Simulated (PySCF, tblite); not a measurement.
# C₁₉H₁₈P+: NMR shifts, part 1 of 2

What do calculations give for the NMR shifts of C₁₉H₁₈P+ (`C[P+](c1ccccc1)(c1ccccc1)c1ccccc1`)?

Programs: tblite 0.8.0 and PySCF 2.14.0, with routines of our own; each step states its level. All values are computed. Atoms count from 0.

**What was measured.**

From B. Maryasin, H. Zipse, Phys. Chem. Chem. Phys. 13 (2011) 5150, for a solution: ³¹P shift of P1 in CDCl3 against 85 % H3PO4 22.2 ppm.

How close the calculation comes is told below.

## Step 1: The system as given

38 atoms, charge 1, multiplicity 1; geometry from: force field, distance geometry or constructed start.

## Step 2: Geometry optimisation with GFN2-xTB

What the job is given:

```
{"job": {"kind": "relax", "xc": "GFN2-xTB", "basis": "xTB"}, "charge": 1, "multiplicity": 1}
C      0.025500    -0.285200    -2.471400
P      0.002400    -0.074300    -0.676900
C     -1.137000    -1.264200    -0.004300
C     -2.403000    -1.425800    -0.602400
C     -3.318900    -2.349800    -0.076500
C     -2.990000    -3.109200     1.036000
C     -1.742300    -2.944600     1.639100
C     -0.824400    -2.024000     1.126800
C      1.660700    -0.377700    -0.083900
C      2.379100    -1.482600    -0.548800
C      3.673600    -1.736700    -0.093900
C      4.259200    -0.889700     0.844300
C      3.548500     0.210600     1.329500
C      2.259700     0.461400     0.862900
C     -0.514600     1.594900    -0.327000
C      0.036800     2.661000    -1.038900
C     -0.349500     3.976700    -0.779700
C     -1.293600     4.233100     0.209000
C     -1.842700     3.186200     0.940800
C     -1.449100     1.871100     0.675700
H      0.820000     0.313500    -2.917200
H      0.178400    -1.330700    -2.736000
H     -0.926600     0.045200    -2.896000
H     -2.687200    -0.838600    -1.462700
H     -4.290500    -2.464500    -0.548400
H     -3.704600    -3.824600     1.444600
H     -1.481200    -3.531500     2.518300
H      0.133800    -1.909500     1.619600
H      1.934600    -2.162000    -1.272200
H      4.224900    -2.597000    -0.459800
H      5.272100    -1.083600     1.201600
H      4.001700     0.872500     2.059600
H      1.717600     1.319900     1.259100
H      0.789000     2.474000    -1.808300
H      0.088100     4.795800    -1.349100
H     -1.595100     5.261400     0.414800
H     -2.575100     3.384900     1.712000
H     -1.886600     1.067800     1.257500
```

On the command line:

```
$ OMP_NUM_THREADS=4 python large_run.py task.json out
```

One launch serves the whole session: the jobs run in the order shown.

Log:

```text
step      E/eV     max force
  0   -1413.59937    1.260
  1   -1413.67007    0.420
  2   -1413.69462    0.224
  3   -1413.69912    0.099
  4   -1413.70049    0.065
  5   -1413.70164    0.065
  6   -1413.70264    0.066
  7   -1413.70366    0.060
  8   -1413.70462    0.064
  9   -1413.70556    0.052
 10   -1413.70634    0.056
 11   -1413.70686    0.044
 12   -1413.70724    0.034
 13   -1413.70761    0.045
 14   -1413.70806    0.072
 15   -1413.70848    0.066
 16   -1413.70874    0.034
 17   -1413.70890    0.032
 18   -1413.70907    0.040
 19   -1413.70933    0.053
 20   -1413.70960    0.046
 21   -1413.70981    0.030
 22   -1413.70997    0.029
 23   -1413.71015    0.046
 24   -1413.71041    0.066
 25   -1413.71074    0.062
 26   -1413.71103    0.037
 27   -1413.71124    0.034
 28   -1413.71143    0.035
 29   -1413.71166    0.050
 30   -1413.71193    0.044
 31   -1413.71218    0.031
 32   -1413.71243    0.035
 33   -1413.71272    0.046
 34   -1413.71304    0.049
 35   -1413.71332    0.036
 36   -1413.71354    0.024
 37   -1413.71374    0.034
 38   -1413.71394    0.037
 39   -1413.71412    0.028
 40   -1413.71428    0.026
 41   -1413.71441    0.028
 42   -1413.71454    0.030
 43   -1413.71466    0.024
 44   -1413.71475    0.016
```

Hardware: 4 threads of Arm Neoverse N1, shared host.

Step by step:

| step | energy from step 0 (eV) | largest force (eV/Å) |
| --- | --- | --- |
| 0 | 0.0000 | 1.2604 |
| 1 | -0.0707 | 0.4203 |
| 2 | -0.0953 | 0.2244 |
| 3 | -0.0998 | 0.0989 |
| 4 | -0.1011 | 0.0655 |
| 5 | -0.1023 | 0.0647 |
| 6 | -0.1033 | 0.0660 |
| 7 | -0.1043 | 0.0602 |
| 8 | -0.1053 | 0.0644 |
| 10 | -0.1070 | 0.0558 |
| 13 | -0.1082 | 0.0451 |
| 16 | -0.1094 | 0.0335 |
| 19 | -0.1100 | 0.0531 |
| 22 | -0.1106 | 0.0296 |
| 25 | -0.1114 | 0.0623 |
| 28 | -0.1121 | 0.0351 |
| 31 | -0.1128 | 0.0308 |
| 34 | -0.1137 | 0.0490 |
| 37 | -0.1144 | 0.0342 |
| 40 | -0.1149 | 0.0260 |
| 41 | -0.1150 | 0.0277 |
| 42 | -0.1152 | 0.0297 |
| 43 | -0.1153 | 0.0242 |
| 44 | -0.1154 | 0.0162 |

Distances of close pairs at the start and the end, largest changes first:

| bond | before (Å) | after (Å) | change (Å) |
| --- | --- | --- | --- |
| P1–C2 | 1.779 | 1.802 | +0.023 |
| C3–C4 | 1.403 | 1.382 | -0.021 |
| P1–C14 | 1.782 | 1.802 | +0.020 |
| C2–C3 | 1.409 | 1.394 | -0.015 |
| P1–C8 | 1.787 | 1.802 | +0.015 |
| C18–C19 | 1.398 | 1.384 | -0.014 |
| C6–C7 | 1.397 | 1.384 | -0.014 |
| C9–C10 | 1.395 | 1.382 | -0.013 |

The end geometry stands in the next job.

## Step 3: Optimising the geometry at PBE0-D3(BJ)/def2-SVP

What the job is given:

```
{"job": {"xc": "PBE0", "basis": "def2-SVP", "d3": "d3bj", "grid": 1, "kind": "geom"}, "charge": 1, "multiplicity": 1}
C      0.021607    -0.290155    -2.526527
P      0.006573    -0.082451    -0.721041
C     -1.155346    -1.264183    -0.012627
C     -2.417211    -1.407803    -0.587312
C     -3.311089    -2.312933    -0.046420
C     -2.952279    -3.069216     1.060062
C     -1.700387    -2.917472     1.635359
C     -0.796740    -2.014635     1.103270
C      1.667425    -0.385350    -0.090330
C      2.371225    -1.502857    -0.536223
C      3.644539    -1.739905    -0.053563
C      4.212633    -0.872643     0.868301
C      3.506526     0.232052     1.317734
C      2.230994     0.480434     0.842349
C     -0.508352     1.601661    -0.337092
C      0.063478     2.665267    -1.033886
C     -0.326865     3.958631    -0.740363
C     -1.279063     4.192319     0.241421
C     -1.839625     3.133982     0.939386
C     -1.457061     1.834803     0.654566
H      0.891642     0.215371    -2.945447
H      0.066349    -1.351293    -2.771528
H     -0.884758     0.140903    -2.951506
H     -2.696379    -0.812819    -1.445482
H     -4.288080    -2.429936    -0.488897
H     -3.651998    -3.778380     1.474161
H     -1.425212    -3.503160     2.498437
H      0.182018    -1.890785     1.545400
H      1.924035    -2.180736    -1.249631
H      4.195721    -2.601150    -0.397034
H      5.208663    -1.060366     1.237612
H      3.948370     0.902264     2.038263
H      1.673203     1.340218     1.186278
H      0.810384     2.481857    -1.793501
H      0.110457     4.786261    -1.277293
H     -1.584165     5.203372     0.462369
H     -2.576833     3.319429     1.705233
H     -1.890602     1.003796     1.193482
```

Log:

```text
step   0  E = -1074.43358207  max force = 0.009716
step   1  E = -1074.43704465  max force = 0.001489
step   2  E = -1074.43711994  max force = 0.000403
step   3  E = -1074.43713178  max force = 0.001292
step   4  E = -1074.43716513  max force = 0.000883
step   5  E = -1074.43719586  max force = 0.000551
step   6  E = -1074.43723142  max force = 0.000665
step   7  E = -1074.43725244  max force = 0.000535
step   8  E = -1074.43724289  max force = 0.000625
step   9  E = -1074.43725823  max force = 0.000221
optimisation converged
```

Run time: 6.8 min. Hardware: 4 threads of Arm Neoverse N1, shared host; peak memory 3.2 GiB.

Along the way:

| step | energy from step 0 (eV) | largest force component (eV/Å) |
| --- | --- | --- |
| 0 | 0.0000 | 0.4996 |
| 1 | -0.0942 | 0.0766 |
| 2 | -0.0963 | 0.0207 |
| 3 | -0.0966 | 0.0664 |
| 4 | -0.0975 | 0.0454 |
| 5 | -0.0983 | 0.0283 |
| 6 | -0.0993 | 0.0342 |
| 7 | -0.0999 | 0.0275 |
| 8 | -0.0996 | 0.0321 |
| 9 | -0.1000 | 0.0114 |

Distances of close pairs at the start and the end, largest changes first:

| bond | before (Å) | after (Å) | change (Å) |
| --- | --- | --- | --- |
| C11–H30 | 1.079 | 1.092 | +0.013 |
| C5–H25 | 1.079 | 1.092 | +0.013 |
| C17–H35 | 1.079 | 1.092 | +0.013 |
| C10–H29 | 1.079 | 1.092 | +0.013 |
| C12–H31 | 1.079 | 1.092 | +0.013 |
| C6–H26 | 1.079 | 1.092 | +0.013 |
| C4–H24 | 1.079 | 1.092 | +0.013 |
| C16–H34 | 1.079 | 1.092 | +0.013 |

The final coordinates are the input of the step that follows.

| at the end point | value |
| --- | --- |
| point group (found at 0.08 Å tolerance) | C3 |
| rotational constants (GHz, main isotopes) | 0.329, 0.328, 0.202 |

## Step 4: NMR shifts: GIAO PBE0/pcSseg-2

What the job is given:

```
{"job": {"kind": "nmr", "xc": "PBE0", "basis": "pcSseg-2", "pop": true}, "charge": 1, "multiplicity": 1}
C      0.145808    -0.276194    -2.681637
P      0.132613    -0.090753    -0.885571
C     -1.024242    -1.268042    -0.177534
C     -2.311423    -1.384502    -0.724243
C     -3.222076    -2.267322    -0.154065
C     -2.855942    -3.027873     0.958136
C     -1.579320    -2.907115     1.504263
C     -0.657859    -2.026979     0.941125
C      1.781625    -0.403825    -0.246111
C      2.470701    -1.557109    -0.651949
C      3.732486    -1.821622    -0.130665
C      4.305206    -0.945163     0.793210
C      3.617638     0.196839     1.200045
C      2.353211     0.473028     0.684246
C     -0.372431     1.581466    -0.468597
C      0.231139     2.667117    -1.121660
C     -0.131434     3.964123    -0.775404
C     -1.087507     4.180807     0.218913
C     -1.682398     3.102039     0.870630
C     -1.328280     1.797985     0.531891
H      0.874859     0.420134    -3.118296
H      0.424301    -1.306031    -2.944158
H     -0.852941    -0.055608    -3.082701
H     -2.612687    -0.785705    -1.587433
H     -4.223437    -2.362554    -0.578652
H     -3.574160    -3.720759     1.401936
H     -1.295950    -3.502361     2.374549
H      0.343193    -1.934382     1.368248
H      2.026871    -2.256144    -1.365387
H      4.272523    -2.716665    -0.445843
H      5.297032    -1.156387     1.198849
H      4.067378     0.879927     1.923306
H      1.815566     1.369005     1.002195
H      0.988504     2.509447    -1.893714
H      0.334151     4.811075    -1.283349
H     -1.370176     5.201287     0.486461
H     -2.429282     3.274485     1.648058
H     -1.796847     0.952929     1.041214
```

Level: GIAO PBE0/pcSseg-2 NMR shielding, non-relativistic, gas phase.

Log:

```text
nearly dependent basis: matrix products in double precision
start: PBE on a coarse grid of 31524 points
cycle   1  E = -1074.9427037690  dE =  2.896e+00  |g| = 9.196e-01  |ddm| = 5.263e+00
cycle   2  E = -1074.4343101836  dE =  5.084e-01  |g| = 1.657e+00  |ddm| = 6.355e+00
cycle   3  E = -1075.0801988847  dE = -6.459e-01  |g| = 5.166e-01  |ddm| = 5.864e+00
cycle   4  E = -1075.1549257877  dE = -7.473e-02  |g| = 1.474e-01  |ddm| = 1.098e+00
cycle   5  E = -1075.1605382716  dE = -5.612e-03  |g| = 4.937e-02  |ddm| = 2.926e-01
cycle   6  E = -1075.1610578829  dE = -5.196e-04  |g| = 2.103e-02  |ddm| = 9.869e-02
cycle   7  E = -1075.1611571463  dE = -9.926e-05  |g| = 7.327e-03  |ddm| = 3.149e-02
final grid: 286583 points
cycle   8  E = -1075.2767784579  dE = -1.266e-02  |g| = 4.582e-02  |ddm| = 1.029e+00
cycle   9  E = -1075.2767699161  dE =  8.542e-06  |g| = 4.351e-02  |ddm| = 1.071e-01
cycle  10  E = -1075.2772375861  dE = -4.677e-04  |g| = 1.397e-02  |ddm| = 7.403e-02
cycle  11  E = -1075.2772870593  dE = -4.947e-05  |g| = 4.310e-03  |ddm| = 2.305e-02
cycle  12  E = -1075.2772919095  dE = -4.850e-06  |g| = 1.021e-03  |ddm| = 9.430e-03
cycle  13  E = -1075.2772920550  dE = -1.456e-07  |g| = 6.627e-04  |ddm| = 4.121e-03
cycle  14  E = -1075.2772921815  dE = -1.265e-07  |g| = 1.228e-04  |ddm| = 1.552e-03
cycle  15  E = -1075.2772921850  dE = -3.517e-09  |g| = 3.681e-05  |ddm| = 1.985e-04
converged SCF energy = -1075.2772921850

GIAO shielding tensors (ppm)
atom      isotropic    diamagn.    paramagn.     s11        s22        s33       span
  0 C      171.490     253.421     -81.931    165.368    165.796    183.306     17.938
  1 P      288.845     979.322    -690.477    270.476    297.694    298.366     27.890
  2 C       57.798     268.275    -210.476    -40.221     46.069    167.546    207.768
  3 C       42.461     259.765    -217.305    -75.677     26.026    177.033    252.710
  4 C       42.472     255.626    -213.154    -72.302     21.860    177.857    250.160
  5 C       35.594     254.811    -219.217    -79.427      8.485    177.723    257.150
  6 C       42.649     254.943    -212.294    -71.246     21.825    177.368    248.615
  7 C       38.763     259.148    -220.386    -79.081     18.761    176.609    255.690
  8 C       57.783     267.998    -210.215    -40.224     46.094    167.480    207.704
  9 C       42.445     259.557    -217.112    -75.543     25.891    176.987    252.530
 10 C       42.478     255.127    -212.649    -72.284     21.866    177.851    250.135
 11 C       35.610     254.311    -218.701    -79.408      8.527    177.710    257.118
 12 C       42.648     254.496    -211.848    -71.235     21.829    177.351    248.586
 13 C       38.776     258.909    -220.133    -79.049     18.808    176.568    255.617
 14 C       57.828     268.182    -210.355    -40.232     46.159    167.555    207.787
 15 C       42.467     259.828    -217.361    -75.641     26.072    176.969    252.611
 16 C       42.504     255.394    -212.890    -72.259     21.914    177.856    250.115
 17 C       35.604     254.621    -219.016    -79.407      8.503    177.716    257.123
 18 C       42.625     255.140    -212.515    -71.287     21.781    177.381    248.668
 19 C       38.809     259.263    -220.454    -78.971     18.823    176.574    255.545
 20 H       28.771      33.974      -5.203     24.147     26.902     35.265     11.117
 21 H       28.783      34.030      -5.248     24.181     26.876     35.292     11.111
 22 H       28.770      34.274      -5.504     24.181     26.836     35.293     11.113
 23 H       23.201      36.428     -13.226     18.928     20.349     30.327     11.399
 24 H       23.018      28.326      -5.308     19.496     22.738     26.820      7.325
 25 H       22.876      25.702      -2.826     19.529     23.255     25.842      6.313
 26 H       23.262      30.527      -7.265     19.371     22.667     27.749      8.378
 27 H       24.026      39.310     -15.284     17.958     21.421     32.698     14.741
 28 H       23.211      36.038     -12.827     18.986     20.317     30.330     11.344
 29 H       23.021      27.710      -4.689     19.501     22.734     26.828      7.327
 30 H       22.878      25.059      -2.182     19.525     23.260     25.848      6.323
 31 H       23.265      30.210      -6.945     19.364     22.674     27.758      8.394
 32 H       24.033      38.957     -14.924     17.956     21.414     32.729     14.773
 33 H       23.199      36.096     -12.897     18.937     20.342     30.318     11.381
 34 H       23.016      27.892      -4.876     19.499     22.733     26.816      7.317
 35 H       22.877      25.550      -2.673     19.527     23.259     25.846      6.319
 36 H       23.268      30.828      -7.560     19.366     22.673     27.764      8.399
 37 H       24.048      39.530     -15.483     17.990     21.412     32.741     14.751
```

Wall time 3.7 min (4 threads of Arm Neoverse N1, shared host); peak memory 4.2 GiB.

The references, computed at this level on geometries of the same kind, shield at (ppm): ¹H TMS 31.25, ¹³C TMS 184.1, ³¹P H3PO4 296.6. Their shielding less the atom's gives the shift. The references are single molecules in the gas phase, so shifts against H2O, NH3, PH3, H3PO4 or CFCl3 are not on the usual liquid scales and can be off by tens of ppm. Atoms listed in one row are averaged.

| atoms | environment | σ (ppm) | δ (ppm) | measured |
| --- | --- | --- | --- | --- |
| C5, C11, C17 | aromatic CH | 35.6 | 148.5 | – |
| C3, C7, C9, C13, C15, C19 | aromatic CH | 40.6 | 143.5 | – |
| C4, C6, C10, C12, C16, C18 | aromatic CH | 42.6 | 141.6 | – |
| C2, C8, C14 | substituted aromatic carbon | 57.8 | 126.3 | – |
| C0 | methyl carbon bonded to P | 171.5 | 12.6 | – |
| H25, H30, H35 | hydrogen on an aromatic CH | 22.88 | 8.37 | – |
| H24, H26, H29, H31, H34, H36 | hydrogen on an aromatic CH | 23.14 | 8.10 | – |
| H23, H27, H28, H32, H33, H37 | hydrogen on an aromatic CH | 23.62 | 7.63 | – |
| H20, H21, H22 | hydrogen on a methyl carbon bonded to P | 28.77 | 2.47 | – |
| P1 | phosphorus bonded to 4 C | 288.8 | 7.7 | 22.2 |

Measured values: solution, CDCl3; B. Maryasin, H. Zipse, Phys. Chem. Chem. Phys. 13 (2011) 5150, against 85 % H3PO4.

The run also stored atomic charges by several schemes (e):

| atoms | Mulliken | IAO | Hirshfeld | ESP fit |
| --- | --- | --- | --- | --- |
| C0 | -0.16 | -0.65 | -0.14 | -0.74 |
| P1 | 0.49 | 1.24 | 0.44 | -0.26 |
| C2, C8, C14 | 0.01 | -0.26 | -0.06 | 0.46 |
| C3, C7, C9, C13, C15, C19 | -0.06 | -0.14 | -0.03 | -0.32 |
| C4, C6, C10, C12, C16, C18 | -0.02 | -0.13 | -0.03 | -0.04 |
| C5, C11, C17 | 0.02 | -0.11 | -0.01 | -0.15 |

Mayer bond orders: C0–P1 1.02, P1–C2 0.92, C2–C3 1.39, C3–C4 1.46, C4–C5 1.40, C5–C6 1.41, C6–C7 1.45, P1–C8 0.92, C8–C9 1.39, C9–C10 1.46, C10–C11 1.40, C11–C12 1.41, C12–C13 1.45, P1–C14 0.92, C14–C15 1.39, C15–C16 1.46, C16–C17 1.40, C17–C18 1.41.

Ring of atoms C2, C3, C4, C5, C6, C7: NICS(0) -7.6, NICS(1) -9.6, NICS(1)zz -28.4 ppm (means of both faces).

## Step 5: NMR shifts: GIAO KT3/pcSseg-2

The job, as its differences from that of step 4:

```diff
@@ -1,2 +1,2 @@
-{"job": {"kind": "nmr", "xc": "PBE0", "basis": "pcSseg-2", "pop": true}, "charge": 1, "multiplicity": 1}
+{"job": {"kind": "nmr", "xc": "KT3", "basis": "pcSseg-2", "pop": false}, "charge": 1, "multiplicity": 1}
 C      0.145808    -0.276194    -2.681637
```

Method: GIAO KT3/pcSseg-2 NMR shielding, non-relativistic, gas phase.

Log:

```text
nearly dependent basis: matrix products in double precision
start: PBE on a coarse grid of 31524 points
cycle   1  E = -1074.9428060111  dE =  2.896e+00  |g| = 9.196e-01  |ddm| = 5.263e+00
cycle   2  E = -1074.4345516879  dE =  5.083e-01  |g| = 1.657e+00  |ddm| = 6.356e+00
cycle   3  E = -1075.0803049615  dE = -6.458e-01  |g| = 5.166e-01  |ddm| = 5.868e+00
cycle   4  E = -1075.1550138087  dE = -7.471e-02  |g| = 1.475e-01  |ddm| = 1.098e+00
cycle   5  E = -1075.1606361795  dE = -5.622e-03  |g| = 4.937e-02  |ddm| = 2.928e-01
cycle   6  E = -1075.1611558342  dE = -5.197e-04  |g| = 2.104e-02  |ddm| = 9.873e-02
cycle   7  E = -1075.1612551629  dE = -9.933e-05  |g| = 7.327e-03  |ddm| = 3.148e-02
final grid: 286583 points
cycle   8  E = -1091.1082129763  dE = -7.852e-02  |g| = 1.529e-01  |ddm| = 7.664e+00
cycle   9  E = -1091.1075978321  dE =  6.151e-04  |g| = 1.027e-01  |ddm| = 3.941e-01
cycle  10  E = -1091.1068498790  dE =  7.480e-04  |g| = 9.306e-02  |ddm| = 3.395e-01
cycle  11  E = -1091.1094314322  dE = -2.582e-03  |g| = 1.506e-02  |ddm| = 1.885e-01
cycle  12  E = -1091.1094846797  dE = -5.325e-05  |g| = 5.324e-03  |ddm| = 2.021e-02
cycle  13  E = -1091.1094908901  dE = -6.210e-06  |g| = 2.789e-03  |ddm| = 1.108e-02
cycle  14  E = -1091.1094931882  dE = -2.298e-06  |g| = 5.765e-04  |ddm| = 6.951e-03
cycle  15  E = -1091.1094932723  dE = -8.406e-08  |g| = 1.172e-04  |ddm| = 1.090e-03
cycle  16  E = -1091.1094932754  dE = -3.176e-09  |g| = 4.494e-05  |ddm| = 1.833e-04
converged SCF energy = -1091.1094932754

GIAO shielding tensors (ppm)
atom      isotropic    diamagn.    paramagn.     s11        s22        s33       span
  0 C      168.627     255.471     -86.845    162.406    162.840    180.635     18.230
  1 P      315.110     988.179    -673.069    298.720    322.981    323.630     24.910
  2 C       65.446     278.285    -212.840    -22.531     56.594    162.274    184.805
  3 C       51.770     265.188    -213.417    -55.537     39.489    171.359    226.896
  4 C       51.558     259.298    -207.740    -52.893     35.835    171.731    224.624
  5 C       45.877     258.419    -212.542    -58.269     23.937    171.963    230.232
  6 C       51.683     259.712    -208.029    -51.867     35.719    171.197    223.065
  7 C       48.409     267.429    -219.020    -58.842     32.488    171.581    230.423
  8 C       65.431     277.855    -212.424    -22.535     56.616    162.212    184.747
  9 C       51.754     264.743    -212.989    -55.404     39.367    171.299    226.704
 10 C       51.564     258.587    -207.023    -52.874     35.843    171.722    224.596
 11 C       45.891     257.764    -211.873    -58.252     23.974    171.952    230.203
 12 C       51.677     259.138    -207.460    -51.864     35.718    171.179    223.043
 13 C       48.424     267.080    -218.656    -58.811     32.525    171.559    230.369
 14 C       65.477     278.225    -212.748    -22.543     56.692    162.281    184.824
 15 C       51.770     264.965    -213.196    -55.513     39.533    171.289    226.802
 16 C       51.591     258.940    -207.350    -52.846     35.890    171.727    224.573
 17 C       45.885     258.213    -212.328    -58.252     23.950    171.957    230.209
 18 C       51.654     259.908    -208.254    -51.922     35.673    171.211    223.133
 19 C       48.457     267.651    -219.194    -58.723     32.545    171.549    230.272
 20 H       28.929      35.542      -6.613     24.474     27.194     35.117     10.642
 21 H       28.940      35.631      -6.691     24.508     27.167     35.144     10.636
 22 H       28.926      35.967      -7.041     24.504     27.128     35.147     10.643
 23 H       23.620      37.823     -14.203     19.612     21.022     30.227     10.614
 24 H       23.444      25.877      -2.433     20.052     23.406     26.873      6.821
 25 H       23.335      22.285       1.050     20.083     24.048     25.874      5.791
 26 H       23.669      29.370      -5.702     19.926     23.335     27.745      7.820
 27 H       24.391      43.588     -19.197     18.554     22.080     32.539     13.986
 28 H       23.629      37.316     -13.687     19.679     20.979     30.229     10.550
 29 H       23.446      24.974      -1.528     20.056     23.402     26.881      6.825
 30 H       23.337      21.347       1.990     20.079     24.052     25.880      5.801
 31 H       23.671      28.929      -5.258     19.919     23.341     27.754      7.835
 32 H       24.398      43.295     -18.897     18.548     22.075     32.570     14.022
 33 H       23.618      37.191     -13.573     19.629     21.007     30.219     10.589
 34 H       23.442      25.186      -1.744     20.055     23.402     26.870      6.814
 35 H       23.337      22.042       1.294     20.080     24.051     25.878      5.798
 36 H       23.673      29.785      -6.112     19.920     23.340     27.760      7.840
 37 H       24.412      44.065     -19.653     18.581     22.075     32.580     13.999
```

It took 1.9 min on 4 threads of Arm Neoverse N1, shared host; peak memory 2.9 GiB.

(Continued in part 2 of 2.)
